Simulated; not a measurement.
**Cs2Pd3Se4: normal modes**

The task, for Cs2Pd3Se4: relax the cell and compute the harmonic modes.

Method: DFT PBE, scalar-relativistic, plane waves, PAW.

## 1. The starting structure

The structure is orthorhombic, space group Fmmm (No. 69). Conventional cell: a = 6.564 Å, b = 11.165 Å, c = 14.557 Å, α = 90.00°, β = 90.00°, γ = 90.00°. Cs (site symmetry mm2) has 8 Se at 3.76 to 3.90 Å and 6 Pd at 3.94 to 3.97 Å and 3 Cs at 4.31 to 4.48 Å as nearest neighbours. Around Pd (site symmetry mmm) lie 4 Se at 2.47 Å. Pd (site symmetry 2/m) has 4 Se at 2.48 Å as nearest neighbours. Se (site symmetry m) is surrounded by 3 Pd at 2.47 to 2.48 Å.

Structure file:

```xyz
9
Lattice="0.0000 5.5824 7.2787 3.2820 0.0000 7.2787 3.2820 5.5824 0.0000" Properties=species:S:1:pos:R:3 pbc="T T T"
Cs    3.2820    5.5824    9.5176
Cs    3.2820    5.5824    5.0398
Pd    0.0000    0.0000    0.0000
Pd    1.6410    2.7912    7.2787
Pd    1.6410    2.7912    0.0000
Se    3.2820    9.2914    5.6637
Se    3.2820    1.8734    8.8936
Se    3.2820    9.2914    8.8936
Se    3.2820    1.8734    5.6637
```

Source of the structure: the Materials Project (structure only).

## 2. A first look at the start

Input file input.yaml:

```yaml
crystal:
  lattice:
    - [0.0, 5.5823764737, 7.2786525461]
    - [3.2820252315, 0.0, 7.2786525461]
    - [3.2820252315, 5.5823764737, 0.0]
  atoms:
    - { symbol: Cs, position: [0.65379905, 0.65379905, 0.34620095] }
    - { symbol: Cs, position: [0.34620095, 0.34620095, 0.65379905] }
    - { symbol: Pd, position: [0.0, 0.0, 0.0] }
    - { symbol: Pd, position: [0.5, 0.5, 0.0] }
    - { symbol: Pd, position: [0.0, 0.0, 0.5] }
    - { symbol: Se, position: [0.72126778, 0.05685471, 0.94314529] }
    - { symbol: Se, position: [0.27873222, 0.94314529, 0.05685471] }
    - { symbol: Se, position: [0.94314529, 0.27873222, 0.72126778] }
    - { symbol: Se, position: [0.05685471, 0.72126778, 0.27873222] }
basis:
  ecutwfc: 420
kpoints:
  mp_grid: { grid: [4, 4, 4] }
hamiltonian:
  xc: pbe
scf:
  occupations: { method: gaussian, width: 0.1 }
output:
  forces: true
  stress: true
  eigenvalues: true
```

On the command line:

```bash
$ dft run input.yaml --threads 2 --pin off --max-ram 5120MiB --backend cpu --events-out ev --progress --plain --runs-dir out
```

The program printed (excerpt; [...] marks lines left out):

```text
Warning: RAYON_NUM_THREADS=2 ignored (pool sized by the plan → 2); use --threads N
[...]
Pseudopotentials: kind: paw
Pseudopotential: Cs, paw, valence charge 9, recommended cutoff 420 eV (normal), Cs.paw
Pseudopotential: Pd, paw, valence charge 18, recommended cutoff 420 eV (normal), Pd.paw
Pseudopotential: Se, paw, valence charge 16, recommended cutoff 420 eV (normal), Se.paw
Functional definition: PBE
[...]
Crystal: 9 atoms, lattice volume = 266.712 Å³
Basis set: ecut = 420 eV, 5225 PW (Γ), exchange–correlation on 128×108×90 points (8 copies of the dense FFT grid, shifted against one another)
Bands: 82, of which v1, the nominal top of the filled ones, is band 68 counted from 1 (67 counted from 0)
Symmetry: 8 space group operations
Space group: Fmmm (ITA 69), of the structure as read, at distance tolerance 6.4e-5 Å
k-points: 18 of 64
[...]
SCF iter   1: F=—  HF=-54143.201089 eV  |F-HF|=—  |Δ(HF+E_count)|=         —  Δρ=2.65e-3  dr2=1.98e-2  ethr=1.77e-3  ⟨swp⟩=6.1  Hψ=5634  notcnv=0  defer=16
[...]
SCF iter   8: F=-54143.199904 eV  HF=-54143.199904 eV  |F-HF|=8.50e-8  |Δ(HF+E_count)|=   9.98e-7  Δρ=3.59e-6  dr2=5.97e-8  ethr=7.35e-11  ⟨swp⟩=7.5  Hψ=6163  notcnv=0
[...]
SCF converged after 8 iterations
Free energy (F): -54143.199904 eV
[...]
E sigma→0 (E₀):  -54143.199904 eV
Fermi energy:    8.355348 eV
[...]
--- Forces (eV/Å), atoms counted from 1 ---
  atom   1  Cs     0.00000000     0.00000000     0.00288399
  atom   2  Cs     0.00000000     0.00000000    -0.00288399
  atom   3  Pd     0.00000000     0.00000000     0.00000000
  atom   4  Pd     0.00000000     0.00000000     0.00000000
  atom   5  Pd     0.00000000     0.00000000     0.00000000
  atom   6  Se     0.00000000    -0.01059442    -0.11660139
  atom   7  Se     0.00000000     0.01059442     0.11660139
  atom   8  Se     0.00000000    -0.01059442     0.11660139
[...]
--- Stress (GPa, compression-positive) ---
        1.125776       0.000000       0.000000
        0.000000       1.136730       0.000000
        0.000000       0.000000       1.021253
  P = ⅓ Tr σ = 1.0946 GPa (10.946 kbar)
--- Band table (eV; the first three rows and the last of 18) ---
[...]
```

Run time: 11 s. Hardware: 2 threads of Arm Neoverse V2, shared host; peak memory 0.8 GiB.

From the probe: pressure 1.1 GPa, largest force 0.12 eV/Å, gap on this mesh 1.09 eV. By this gap the next run takes a mesh of 6×6×6 and a smearing of 0.02 eV.

## 3. The relaxation

Edit input.yaml of step 2 so:

```diff
@@ -18,3 +18,3 @@
 kpoints:
-  mp_grid: { grid: [4, 4, 4] }
+  mp_grid: { grid: [6, 6, 6] }
 hamiltonian:
@@ -22,3 +22,3 @@
 scf:
-  occupations: { method: gaussian, width: 0.1 }
+  occupations: { method: gaussian, width: 0.02 }
 output:
@@ -27 +27,10 @@
   eigenvalues: true
+  write_density: true
+  write_potential: true
+  elf: true
+  volumetric_format: npy
+relax:
+  adjacent_minimum: "off"
+  f_tol: 0.005
+  max_steps: 80
+  cell: { stress_tol: 0.05 }
```

On the command line:

```bash
$ dft run input.yaml --threads 2 --pin off --max-ram 5120MiB --backend cpu --events-out ev --progress --plain --runs-dir out
```

The program printed:

```text
Warning: RAYON_NUM_THREADS=2 ignored (pool sized by the plan → 2); use --threads N
Engine: dft, aarch64-unknown-linux-gnu
[... 5 set-up lines as earlier in the session ...]
  parameter kappa = 0.804
  parameter beta = 0.06672455060314922
  exchange = pbe_x(kappa = kappa, mu = beta*pi^2/3)
  correlation = pbe_c(beta = beta)
Crystal: 9 atoms, lattice volume = 266.712 Å³
Basis set: ecut = 420 eV, 5225 PW (Γ), exchange–correlation on 128×108×90 points (8 copies of the dense FFT grid, shifted against one another)
Bands: 82, of which v1, the nominal top of the filled ones, is band 68 counted from 1 (67 counted from 0)
[... 2 set-up lines as earlier in the session ...]
k-points: 46 of 216
Non-local potential: Cs, projectors of the file, l = 0: 3, l = 1: 2, l = 2: 2, l = 3: 2
Non-local potential: Pd, projectors of the file, l = 0: 2, l = 1: 2, l = 2: 2, l = 3: 1
Non-local potential: Se, projectors of the file, l = 0: 2, l = 1: 2, l = 2: 3, l = 3: 1
PAW form: soft (Blöchl's): semilocal exchange-correlation on the pseudo side does not see the compensation charge
PAW one-centre angular grid: Cs, 194 points (default); XC on 64 Gauss nodes
PAW one-centre angular grid: Pd, 590 points (default); XC on 64 Gauss nodes
PAW one-centre angular grid: Se, 590 points (default); XC on 64 Gauss nodes
Initial density: superposition of atomic densities (neutral atoms: chi_scale 0, normalization atom), corrected by the library's trained network
Initial wavefunctions: pseudopotential atomic-orbital guess
Functional: x = pbe(κ = 0.804, μ = 0.2195149727645171), c = pbe(β = 0.06672455060314922)
SCF iter   1: F=—  HF=-54143.200325 eV  |F-HF|=—  |Δ(HF+E_count)|=         —  Δρ=2.67e-3  dr2=2.03e-2  ethr=1.77e-3  ⟨swp⟩=6.1  Hψ=14313  notcnv=0  defer=50
preconditioner: auto → Resta (q_TF=auto, 2.439 Å⁻¹)  ε∞=5.4  [insulator: Δε(μ)=1.078 eV  Ē_g=8.921 eV  σ=0.020 eV  W_gap=1.00  n_scr=78 (ndim 8)  ℏωp=18.7 eV  f_vac=0.136  D(μ)=0.00/eV (n_scr^D=0)  ε∞_Penn≈5.4]
SCF iter   2: F=—  HF=-54143.199822 eV  |F-HF|=—  |Δ(HF+E_count)|=   5.03e-4  Δρ=1.35e-3  dr2=3.57e-3  ethr=1.49e-5  ⟨swp⟩=2.0  Hψ=5763  notcnv=0  defer=384
SCF iter   3: F=—  HF=-54143.199624 eV  |F-HF|=—  |Δ(HF+E_count)|=   1.97e-4  Δρ=6.33e-4  dr2=1.31e-3  ethr=2.63e-6  ⟨swp⟩=2.0  Hψ=5842  notcnv=0  defer=384
SCF iter   4: F=—  HF=-54143.199591 eV  |F-HF|=—  |Δ(HF+E_count)|=   3.30e-5  Δρ=1.48e-4  dr2=9.15e-5  ethr=9.64e-7  ⟨swp⟩=2.0  Hψ=4954  notcnv=0  defer=384
SCF iter   5: F=—  HF=-54143.199508 eV  |F-HF|=—  |Δ(HF+E_count)|=   8.36e-5  Δρ=1.31e-4  dr2=6.74e-5  ethr=6.73e-8  ⟨swp⟩=2.0  Hψ=6194  notcnv=0  defer=384
SCF iter   6: F=—  HF=-54143.199502 eV  |F-HF|=—  |Δ(HF+E_count)|=   6.00e-6  Δρ=3.92e-5  dr2=7.16e-6  ethr=4.96e-8  ⟨swp⟩=2.0  Hψ=6190  notcnv=0  defer=384
SCF iter   7: F=—  HF=-54143.199504 eV  |F-HF|=—  |Δ(HF+E_count)|=   1.98e-6  Δρ=1.24e-5  dr2=7.70e-7  ethr=5.26e-9  ⟨swp⟩=2.0  Hψ=4464  notcnv=0  defer=384
SCF iter   8: F=-54143.199505 eV  HF=-54143.199505 eV  |F-HF|=9.46e-8  |Δ(HF+E_count)|=   9.85e-7  Δρ=3.14e-6  dr2=4.29e-8  ethr=7.35e-11  ⟨swp⟩=11.9  Hψ=27744  notcnv=0
SCF 1 converged in 8 iterations: F = -54143.199505 eV  dr2 = 4.29e-8
relax step   1: F+E_penalty+E_count = -54143.19950497 eV  Δ(F+E_penalty+E_count) = +0.000e0 eV  max|allowed force component| = 1.170e-1 eV/Å  Δτ_max = 0.0000 Å  P = +1.095 GPa  Ω = 266.712 Å³  (8 SCF iters, dr2 threshold 1.00e-7 eV, accepted)
[... 15 lines left out ...]
relax step   2: F+E_penalty+E_count = -54143.22319080 eV  Δ(F+E_penalty+E_count) = -2.369e-2 eV  max|allowed force component| = 3.682e-2 eV/Å  Δτ_max = 0.0110 Å  P = +0.151 GPa  Ω = 273.497 Å³  energy of the carried Pulay correction = -7.970e-4 eV  (8 SCF iters, dr2 threshold 9.00e-7 eV, accepted)
[... 14 lines left out ...]
relax step   3: F+E_penalty+E_count = -54143.22635375 eV  Δ(F+E_penalty+E_count) = -3.163e-3 eV  max|allowed force component| = 9.887e-3 eV/Å  Δτ_max = 0.0179 Å  P = +0.045 GPa  Ω = 276.937 Å³  energy of the carried Pulay correction = -1.193e-3 eV  (9 SCF iters, dr2 threshold 8.47e-8 eV, accepted)
[... 13 lines left out ...]
relax step   4: F+E_penalty+E_count = -54143.22783985 eV  Δ(F+E_penalty+E_count) = -1.486e-3 eV  max|allowed force component| = 2.575e-3 eV/Å  Δτ_max = 0.0111 Å  P = +0.002 GPa  Ω = 278.715 Å³  energy of the carried Pulay correction = -1.396e-3 eV  (8 SCF iters, dr2 threshold 7.83e-8 eV, accepted)
[... 16 lines left out ...]
relax step   5: F+E_penalty+E_count = -54143.22790996 eV  Δ(F+E_penalty+E_count) = -7.011e-5 eV  max|allowed force component| = 6.492e-4 eV/Å  Δτ_max = 0.0049 Å  P = +0.004 GPa  Ω = 279.414 Å³  energy of the carried Pulay correction = -1.476e-3 eV  (10 SCF iters, accepted)
[... 15 lines left out ...]
relax step   6: F+E_penalty+E_count = -54143.22927761 eV  Δ(F+E_penalty+E_count) = -1.368e-3 eV  max|allowed force component| = 5.268e-4 eV/Å  Δτ_max = 0.0000 Å  P = -0.001 GPa  Ω = 279.414 Å³  stress off target by 8.85e-3 GPa  SCF on the basis re-selected at this cell (its energy is not comparable with the rows above)  (10 SCF iters)
basis re-selected at this cell: Δ(F+E_penalty+E_count) = -1.368e-3 eV, ΔP = -0.004 GPa vs the last step (what re-selecting the basis moved, of the pressure what is left beyond the Pulay correction that the steps carried, after the strain that the cell walked since its last selection, with what the two solves' SCF thresholds leave and, on support functions, any second-order correction that the steps lacked; it is no measure of the basis error at this ecutwfc). The dense FFT grid was sized anew with the basis: this SCF ran on 64×60×45 points, the steps before it on 64×54×45, so part of this shift can come from that change (see relax.cell in the input reference). This SCF's stress stands 8.85e-3 GPa from its target on what of the cell is left free (relax.cell.stress_tol is 5.00e-2 GPa) and its largest allowed force component is 5.27e-4 eV/Å (relax.f_tol is 5.00e-3 eV/Å): within both
SCF converged after 10 iterations
Free energy (F): -54143.229278 eV
Harris-Foulkes:  -54143.229278 eV  (|F-HF|=7.28e-12)
Internal energy: -54143.229278 eV  (E = F + TS)
E sigma→0 (E₀):  -54143.229278 eV
Fermi energy:    7.815218 eV
--- Per-component energies (eV) ---
  E_band       = -2699.250320
  E_kinetic    = 2300.693381
  E_local      = -26504.982388  (includes V_loc(G=0)·N_el)
  E_nonlocal   = -1668.209133
  E_hartree    = 12306.635928
  E_xc         = -1271.607299
  E_vxc        = -1280.588678  (∫ρ·V_xc dr)
  E_paw        = -29032.640756  (= ΣΔE_a)
  E_vpaw       = -159.433344  (= ΣTr[D̂ρ^β])
  E_aug_tail   = -0.001765  (compensation charges beyond the density's cutoff)
  E_ewald      = -10273.117246
  E_smearing   = -0.000000  (= −TS)
  E_closure    = 0.000000  (closes the sum)
  Σ components = -54143.229278   (vs F -54143.229278, Δ=0.00e0)
--- Forces (eV/Å), atoms counted from 1 ---
  atom   1  Cs     0.00000000     0.00000000    -0.00016401
  atom   2  Cs     0.00000000     0.00000000     0.00016401
  atom   3  Pd     0.00000000     0.00000000     0.00000000
  atom   4  Pd    -0.00000000    -0.00000000    -0.00000000
  atom   5  Pd     0.00000000    -0.00000000     0.00000000
  atom   6  Se     0.00000000    -0.00024255    -0.00052681
  atom   7  Se     0.00000000     0.00024255     0.00052681
  atom   8  Se     0.00000000    -0.00024255     0.00052681
  atom   9  Se     0.00000000     0.00024255    -0.00052681
  max |Σ_I F_I| component: 4.73e-30 eV/Å
--- Stress (GPa, compression-positive) ---
       -0.008847       0.000000       0.000000
        0.000000       0.002104       0.000000
        0.000000       0.000000       0.003874
  P = ⅓ Tr σ = -0.0010 GPa (-0.010 kbar)
--- Band table (eV; the first three rows and the last of 46) ---
  k-point 0: bands = ["-76.5968", "-76.5955", "-76.5739", "-42.5638", "-42.5430", "-42.5420", "-42.5364", "-42.5204", "-42.5145", "-41.9334", "-41.9291", "-41.9101", "-39.9987", "-39.9983", "-39.9956", "-39.9951", "-39.9947", "-39.9944", "-39.9939", "-39.9936", "-39.9926", "-39.9923", "-39.9910", "-39.9907", "-39.9905", "-39.9903", "-39.9902", "-39.9901", "-39.9899", "-39.9899", "-39.9894", "-39.9893", "-14.3297", "-14.2853", "-5.9987", "-5.0924", "-4.9712", "-4.9351", "-1.4124", "-1.3197", "-1.1873", "-1.1116", "-1.0972", "-0.9925", "1.9613", "2.6562", "2.6637", "3.0952", "3.1292", "3.9167", "4.4387", "4.6414", "4.6600", "4.6801", "4.7101", "5.1718", "5.2803", "5.3071", "5.5387", "5.5901", "5.6016", "5.6408", "5.6936", "5.9422", "6.3540", "6.4985", "6.9964", "7.0186", "8.9780", "8.9935", "9.6587", "9.8968", "10.7722", "11.1351", "11.8089", "11.9830", "11.9914", "12.5313", "12.9214", "13.1362", "13.4282", "13.8617"]
[... 3 lines left out ...]
--- Relaxed structure (5 steps of the walk, 5 accepted, 1 SCFs on fresh bases) ---
  F+E_penalty+E_count = -54143.22927761 eV   max|allowed force component| = 5.268e-4 eV/Å   (the final SCF, on the basis selected at the relaxed cell)
  cell:  # Å, volume = 279.4145 Å³
    - [0.0, 5.634073957819205, 7.465385354701222]
    - [3.3215752462710535, 0.0, 7.465385354701222]
    - [3.3215752462710535, 5.634073957819205, 0.0]
  atoms:
    - { symbol: Cs, position: [0.6518593055142445, 0.6518593055142445, 0.34814069448575546] }
    - { symbol: Cs, position: [0.3481406944857554, 0.3481406944857554, 0.6518593055142445] }
    - { symbol: Pd, position: [3.945196911625337e-20, 3.9991465639918046e-20, -3.9991465639918046e-20] }
    - { symbol: Pd, position: [0.4999999999999999, 0.4999999999999999, 1.1102230246251565e-16] }
    - { symbol: Pd, position: [3.9721717378085653e-20, 3.9721717378085653e-20, 0.5] }
    - { symbol: Se, position: [0.7242393008243672, 0.06004419749242251, 0.9399558025075775] }
    - { symbol: Se, position: [0.2757606991756327, 0.9399558025075774, 0.060044197492422624] }
    - { symbol: Se, position: [0.9399558025075774, 0.27576069917563273, 0.7242393008243673] }
    - { symbol: Se, position: [0.06004419749242246, 0.7242393008243673, 0.27576069917563284] }
```

It took 3.5 min on 2 threads of Arm Neoverse V2, shared host; peak memory 1.1 GiB.

Step by step:

```
step  E - E(step 1) (eV/cell)  largest force component (eV/Å)  pressure (GPa)  volume (Å³)
   1                   0.0000                          0.1170            1.10       266.71
   2                  -0.0237                          0.0368            0.15       273.50
   3                  -0.0268                          0.0099            0.05       276.94
   4                  -0.0283                          0.0026            0.00       278.71
   5                  -0.0284                          0.0006            0.00       279.41
   6                  -0.0298                          0.0005            0.00       279.41
```

Step 1 is the start. Step 6 repeats the geometry before it on a plane-wave basis chosen anew for that cell, so its energy need not be comparable with the rows above.

Lengths and angles in the start's conventional setting:

|  | before | after | change |
| --- | --- | --- | --- |
| a (Å) | 6.564 | 6.643 | +1.2 % |
| b (Å) | 11.165 | 11.268 | +0.9 % |
| c (Å) | 14.557 | 14.931 | +2.6 % |
| volume (Å³/atom) | 29.63 | 31.05 | +4.8 % |
| shortest distance (Å) | 2.473 | 2.485 | +0.5 % |
| space group (0.01 Å) | Fmmm | Fmmm | same |

Forces and stress were held to the start's 8 operations: a distortion of lower symmetry was not tested.

The maps below are laid out on this run's own conventional cell (a, b, c = 6.643, 11.268, 14.931 Å).

Density in a lattice plane of the grid's cell (edges 11.27 and 14.93 Å, at 0.000 of the third edge), which holds Cs and Pd and Se.

Values in e/Å³, 12 rows by 10 columns:
```
 0.28  0.98  6.03  0.12  0.12  0.69  0.12  0.12  6.04  0.98
 0.03  0.33  0.66  0.05  0.47  0.21  0.47  0.05  0.66  0.33
 0.14  0.04  0.02  0.02  0.04  0.14  0.04  0.02  0.02  0.04
 0.21  0.47  0.05  0.66  0.33  0.03  0.33  0.66  0.05  0.47
 0.69  0.12  0.12  6.03  0.98  0.28  0.98  6.04  0.12  0.12
 0.01  0.02  0.10  0.19  0.47 13.88  0.47  0.19  0.10  0.02
 0.69  0.12  0.12  6.04  0.98  0.28  0.98  6.03  0.12  0.12
 0.21  0.47  0.05  0.66  0.33  0.03  0.33  0.66  0.05  0.47
 0.14  0.04  0.02  0.02  0.04  0.14  0.04  0.02  0.02  0.04
 0.03  0.33  0.66  0.05  0.47  0.21  0.47  0.05  0.66  0.33
 0.28  0.98  6.04  0.12  0.12  0.69  0.12  0.12  6.03  0.98
13.88  0.47  0.19  0.10  0.02  0.01  0.02  0.10  0.19  0.47
```
Columns run along the first of these edges and rows up along the second, over one cell in 10 and 12 even steps from the bottom left corner. Atoms in the plane (fractional): Cs at (0.00, 0.65), Cs at (0.50, 0.15), Cs at (0.00, 0.35), Cs at (0.50, 0.85), Pd at (0.00, 0.00), Pd at (0.50, 0.50), Se at (0.33, 0.39), Se at (0.83, 0.89), Se at (0.17, 0.11), Se at (0.67, 0.61), Se at (0.33, 0.61), Se at (0.83, 0.11), Se at (0.17, 0.89), Se at (0.67, 0.39).

ELF in the same plane.

Ten even steps from ' ' (0.01) to '@' (0.89):
```
**::**##**--..  --**--  ..--**##**::
..**%%..####  ==@@@@@@==  ####..%%**
  **@@%%@@**  %%%%  %%%%  **@@%%@@**
  ..##@@##::  **@@@@@@**  ::##@@##..
**--            --**--            --
@@@@**  ::##@@##..  ..##@@##::  **@@
  %%%%  **@@%%@@**  **@@%%@@**  %%%%
@@@@==  ####..%%**..**%%..####  ==@@
**--  ..--**##**::**::**##**--..  --
      ..........**::**..........    
**--  ..--**##**::**::**##**--..  --
@@@@==  ####..%%**..**%%..####  ==@@
  %%%%  **@@%%@@**  **@@%%@@**  %%%%
@@@@**  ::##@@##..  ..##@@##::  **@@
**--            --**--            --
  ..##@@##::  **@@@@@@**  ::##@@##..
  **@@%%@@**  %%%%  %%%%  **@@%%@@**
..**%%..####  ==@@@@@@==  ####..%%**
**::**##**--..  --**--  ..--**##**::
::**..........          ..........**
```
Columns run along the first of these edges and rows up along the second, over one cell in 18 and 20 even steps from the bottom left corner. Atoms in the plane (fractional): Cs at (0.00, 0.65), Cs at (0.50, 0.15), Cs at (0.00, 0.35), Cs at (0.50, 0.85), Pd at (0.00, 0.00), Pd at (0.50, 0.50), Se at (0.33, 0.39), Se at (0.83, 0.89), Se at (0.17, 0.11), Se at (0.67, 0.61), Se at (0.33, 0.61), Se at (0.83, 0.11), Se at (0.17, 0.89), Se at (0.67, 0.39).

Both are smooth fields of the valence electrons: close to the nuclei they are not physical.

The highest ELF values outside the cores: 0.87 beside Se, off the lines to its neighbours, 0.9 Å from Se; 0.78 on the Se–Pd line, 0.8 Å from Se.

(Part 1 of 2 ends here.)
